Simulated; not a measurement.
# C on a Pd(100) slab cut from the Fm-3m phase: a line through a two-coordinate scan, part 2 of 2

One line of a two-coordinate grid on C on a Pd(100) slab cut from the Fm-3m phase (3 atoms of substrate and one adsorbate in a 1 × 1 cell): height of C4 above the plane of Pd3 is varied, at position of C4 along the diagonal of the surface cell, from above Pd3 = 0.00 Å.

DFT PBE, scalar-relativistic, plane waves, PAW. Earlier steps stand in the parts before.

### 4 The run at (0.00 Å, 2.31 Å)

The input, input.yaml:

```yaml
crystal:
  lattice:
    - [2.7875943971, 0.0, 0.0]
    - [0.0, 2.7875943971, 0.0]
    - [0.0, 0.0, 20.8873314266]
  atoms:
    - { symbol: Pd, position: [0.5, 0.5, 0.1915036401] }
    - { symbol: Pd, position: [0.0, 0.0, 0.2845584823] }
    - { symbol: Pd, position: [0.5, 0.5, 0.3776131697] }
    - { symbol: C, position: [0.5, 0.5, 0.4882065219], spin: 2.0 }
basis:
  ecutwfc: 420
kpoints:
  mp_grid: { grid: [10, 10, 1] }
hamiltonian:
  xc: pbe
scf:
  occupations: { method: gaussian, width: 0.1 }
output:
  forces: true
  eigenvalues: true
  populations: true
magnetization:
  spin_polarized: true
efield:
  axis: 3
  dipole_correction: true
  ramp_width: 0.04
```

The run is started by

```
$ dft run input.yaml --threads 1 --pin off --max-ram 3072MiB --backend cpu --events-out ev --progress --plain --runs-dir out
```

The program printed (excerpt; [...] marks lines left out):

```text
Warning: RAYON_NUM_THREADS=1 ignored (pool sized by the plan → 1); use --threads N
[...]
Pseudopotentials: kind: paw
Pseudopotential: Pd, paw, valence charge 18, recommended cutoff 420 eV (normal), Pd.paw
Pseudopotential: C, paw, valence charge 4, recommended cutoff 420 eV (normal), C.paw
Functional definition: PBE
[...]
Crystal: 4 atoms, lattice volume = 162.309 Å³
Basis set: ecut = 420 eV, 3225 PW (Γ), exchange–correlation on 40×40×288 points (8 copies of the dense FFT grid, shifted against one another)
Bands: 36, of which v1, the nominal top of the filled ones, is band 29 counted from 1 (28 counted from 0)
Symmetry: 8 space group operations
k-points: 21 of 100
[...]
Starting moments: Σ|m| = 2 μB on 1 of 4 sites
[...]
Free energy (F): -21162.973472 eV
[...]
E sigma→0 (E₀):  -21162.955545 eV
Entropy (-TS):   -0.035855 eV (-8.964 meV/atom)
Fermi energy:    1.902687 eV
Dipole field:    D = -0.065343 V/Å  (p = -0.058611 e·Å, saw-weighted, corrected)
Work function:   Φ+ = 6.4457 eV   Φ− = 5.0808 eV
Levels:          The Fermi level and band energies are counted from a zero that moves with the ramp; work functions are not
[...]
--- Forces (eV/Å), atoms counted from 1 ---
  atom   1  Pd    -0.00000000     0.00000000    -0.03438314
  atom   2  Pd     0.00000000     0.00000000    -0.21553120
  atom   3  Pd     0.00000000     0.00000000     2.97388790
  atom   4  C     -0.00000000     0.00000000    -2.72394821
[...]
--- Band table (eV; the first three rows and the last of 42) ---
[...]
--- Löwdin populations: 4 sites ---
  site symbol       q [e]    m [muB]
     0     Pd     17.4118     0.0958
     1     Pd     17.4031     0.0878
     2     Pd     17.2114     0.0461
     3      C      4.2703     0.2427
  spilling = 0.029370 (of n_electrons = 58.000000)
```

Run time: 70 s. Hardware: 1 thread of Arm Neoverse V1, shared host; peak memory 0.46 GiB.

From the log: work function 6.45 eV (top face), 5.08 eV (bottom face); dipole along +c -0.059 e·Å per cell.

### 5 Point (0.00 Å, 2.71 Å)

input.yaml: that of step 4 with these lines changed.

```diff
@@ -9,3 +9,3 @@
     - { symbol: Pd, position: [0.5, 0.5, 0.3776131697] }
-    - { symbol: C, position: [0.5, 0.5, 0.4882065219], spin: 2.0 }
+    - { symbol: C, position: [0.5, 0.5, 0.5073568859], spin: 2.0 }
 basis:
```

The run is started by

```
$ dft run input.yaml --threads 1 --pin off --max-ram 3072MiB --backend cpu --events-out ev --progress --plain --runs-dir out
```

The program printed (excerpt; [...] marks lines left out):

```text
Warning: RAYON_NUM_THREADS=1 ignored (pool sized by the plan → 1); use --threads N
[...]
Pseudopotentials: kind: paw
Pseudopotential: Pd, paw, valence charge 18, recommended cutoff 420 eV (normal), Pd.paw
Pseudopotential: C, paw, valence charge 4, recommended cutoff 420 eV (normal), C.paw
Functional definition: PBE
[...]
Crystal: 4 atoms, lattice volume = 162.309 Å³
Basis set: ecut = 420 eV, 3225 PW (Γ), exchange–correlation on 40×40×288 points (8 copies of the dense FFT grid, shifted against one another)
Bands: 36, of which v1, the nominal top of the filled ones, is band 29 counted from 1 (28 counted from 0)
Symmetry: 8 space group operations
k-points: 21 of 100
[...]
Starting moments: Σ|m| = 2 μB on 1 of 4 sites
[...]
Free energy (F): -21162.101725 eV
[...]
E sigma→0 (E₀):  -21162.084151 eV
Entropy (-TS):   -0.035147 eV (-8.787 meV/atom)
Fermi energy:    1.965541 eV
Dipole field:    D = -0.055946 V/Å  (p = -0.050182 e·Å, saw-weighted, corrected)
Work function:   Φ+ = 6.2343 eV   Φ− = 5.0658 eV
Levels:          The Fermi level and band energies are counted from a zero that moves with the ramp; work functions are not
[...]
--- Forces (eV/Å), atoms counted from 1 ---
  atom   1  Pd    -0.00000000     0.00000000     0.00771362
  atom   2  Pd     0.00000000     0.00000000    -0.12149031
  atom   3  Pd    -0.00000000     0.00000000     1.78117495
  atom   4  C     -0.00000000     0.00000000    -1.66736825
[...]
--- Band table (eV; the first three rows and the last of 42) ---
[...]
--- Löwdin populations: 4 sites ---
  site symbol       q [e]    m [muB]
     0     Pd     17.3956    -0.2494
     1     Pd     17.3840    -0.2764
     2     Pd     17.2821    -0.2058
     3      C      4.1902     0.4343
  spilling = 0.030139 (of n_electrons = 58.000000)
```

Run time: 62 s. Hardware: 1 thread of Arm Neoverse V1, shared host; peak memory 0.46 GiB.

Read from this run: work function 6.23 eV (top face), 5.07 eV (bottom face); dipole along +c -0.050 e·Å per cell.

### 6 Grid point (0.00 Å, 3.21 Å)

input.yaml: that of step 5 with these lines changed.

```diff
@@ -9,3 +9,3 @@
     - { symbol: Pd, position: [0.5, 0.5, 0.3776131697] }
-    - { symbol: C, position: [0.5, 0.5, 0.5073568859], spin: 2.0 }
+    - { symbol: C, position: [0.5, 0.5, 0.5312948409], spin: 2.0 }
 basis:
```

The run is started by

```
$ dft run input.yaml --threads 1 --pin off --max-ram 3072MiB --backend cpu --events-out ev --progress --plain --runs-dir out
```

The program printed (excerpt; [...] marks lines left out):

```text
Warning: RAYON_NUM_THREADS=1 ignored (pool sized by the plan → 1); use --threads N
[...]
Pseudopotentials: kind: paw
Pseudopotential: Pd, paw, valence charge 18, recommended cutoff 420 eV (normal), Pd.paw
Pseudopotential: C, paw, valence charge 4, recommended cutoff 420 eV (normal), C.paw
Functional definition: PBE
[...]
Crystal: 4 atoms, lattice volume = 162.309 Å³
Basis set: ecut = 420 eV, 3225 PW (Γ), exchange–correlation on 40×40×288 points (8 copies of the dense FFT grid, shifted against one another)
Bands: 36, of which v1, the nominal top of the filled ones, is band 29 counted from 1 (28 counted from 0)
Symmetry: 8 space group operations
k-points: 21 of 100
[...]
Starting moments: Σ|m| = 2 μB on 1 of 4 sites
[...]
Free energy (F): -21161.517566 eV
[...]
E sigma→0 (E₀):  -21161.503611 eV
Entropy (-TS):   -0.027910 eV (-6.978 meV/atom)
Fermi energy:    2.061135 eV
Dipole field:    D = -0.047888 V/Å  (p = -0.042955 e·Å, saw-weighted, corrected)
Work function:   Φ+ = 6.0263 eV   Φ− = 5.0260 eV
Levels:          The Fermi level and band energies are counted from a zero that moves with the ramp; work functions are not
[...]
--- Forces (eV/Å), atoms counted from 1 ---
  atom   1  Pd     0.00000000     0.00000000     0.03762145
  atom   2  Pd     0.00000000     0.00000000    -0.06506394
  atom   3  Pd    -0.00000000     0.00000000     0.77208687
  atom   4  C      0.00000000     0.00000000    -0.74468930
[...]
--- Band table (eV; the first three rows and the last of 42) ---
[...]
--- Löwdin populations: 4 sites ---
  site symbol       q [e]    m [muB]
     0     Pd     17.3929    -0.3195
     1     Pd     17.3778    -0.3606
     2     Pd     17.3379    -0.3397
     3      C      4.1112     0.8652
  spilling = 0.030693 (of n_electrons = 58.000000)
```

It took 56 s on 1 thread of Arm Neoverse V1, shared host; peak memory 0.46 GiB.

Read from this run: work function 6.03 eV (top face), 5.03 eV (bottom face); dipole along +c -0.043 e·Å per cell.

### 7 Grid point (0.00 Å, 3.91 Å)

input.yaml: that of step 6 with these lines changed.

```diff
@@ -9,3 +9,3 @@
     - { symbol: Pd, position: [0.5, 0.5, 0.3776131697] }
-    - { symbol: C, position: [0.5, 0.5, 0.5312948409], spin: 2.0 }
+    - { symbol: C, position: [0.5, 0.5, 0.5648079779], spin: 2.0 }
 basis:
```

The run is started by

```
$ dft run input.yaml --threads 1 --pin off --max-ram 3072MiB --backend cpu --events-out ev --progress --plain --runs-dir out
```

The program printed (excerpt; [...] marks lines left out):

```text
Warning: RAYON_NUM_THREADS=1 ignored (pool sized by the plan → 1); use --threads N
[...]
Pseudopotentials: kind: paw
Pseudopotential: Pd, paw, valence charge 18, recommended cutoff 420 eV (normal), Pd.paw
Pseudopotential: C, paw, valence charge 4, recommended cutoff 420 eV (normal), C.paw
Functional definition: PBE
[...]
Crystal: 4 atoms, lattice volume = 162.309 Å³
Basis set: ecut = 420 eV, 3225 PW (Γ), exchange–correlation on 40×40×288 points (8 copies of the dense FFT grid, shifted against one another)
Bands: 36, of which v1, the nominal top of the filled ones, is band 29 counted from 1 (28 counted from 0)
Symmetry: 8 space group operations
k-points: 21 of 100
[...]
Starting moments: Σ|m| = 2 μB on 1 of 4 sites
[...]
Free energy (F): -21161.243535 eV
[...]
E sigma→0 (E₀):  -21161.226266 eV
Entropy (-TS):   -0.034537 eV (-8.634 meV/atom)
Fermi energy:    2.018481 eV
Dipole field:    D = -0.050311 V/Å  (p = -0.045128 e·Å, saw-weighted, corrected)
Work function:   Φ+ = 6.1350 eV   Φ− = 5.0841 eV
Levels:          The Fermi level and band energies are counted from a zero that moves with the ramp; work functions are not
[...]
--- Forces (eV/Å), atoms counted from 1 ---
  atom   1  Pd     0.00000000     0.00000000     0.04067645
  atom   2  Pd    -0.00000000     0.00000000    -0.02591899
  atom   3  Pd    -0.00000000     0.00000000     0.14489787
  atom   4  C     -0.00000000     0.00000000    -0.15968308
[...]
--- Band table (eV; the first three rows and the last of 42) ---
[...]
--- Löwdin populations: 4 sites ---
  site symbol       q [e]    m [muB]
     0     Pd     17.3829    -0.3235
     1     Pd     17.3706    -0.3760
     2     Pd     17.3666    -0.3297
     3      C      4.0457     1.1606
  spilling = 0.031622 (of n_electrons = 58.000000)
```

Wall time 97 s (1 thread of Arm Neoverse V1, shared host); peak memory 0.46 GiB.

This gives work function 6.13 eV (top face), 5.08 eV (bottom face); dipole along +c -0.045 e·Å per cell.

### 8 The line in numbers

This closing draws on all 2 parts.

```
height of C4 above the plane of Pd3 (Å)  step  energy (eV)  slope (eV per Å)  magnetic moment (μB per cell)  work function of the top face (eV)  dipole moment (e·Å)
                                   1.84     3         0.00              1.81                           0.00                                6.16               −0.045
                                   2.31     4         1.34              2.72                           0.47                                6.45               −0.059
                                   2.71     5         2.21              1.67                          −0.29                                6.23               −0.050
                                   3.21     6         2.80              0.74                          −0.15                                6.03               −0.043
                                   3.91     7         3.07              0.16                           0.12                                6.13               −0.045
```

Energies count from the lowest point of the line. Slopes come from the forces (and the stress, where the cell changes), not from differences of energies.

What this shows: Along this line the energy keeps falling to 1.84 Å, the edge of the range. The highest point computed, at 3.91 Å, lies 3.07 eV above the lowest. This is one cut through a surface in two coordinates; the map's lowest point lies off it. The host is rigid and the atom is kept to this plane, so wells and barriers of the map are not those of diffusion.
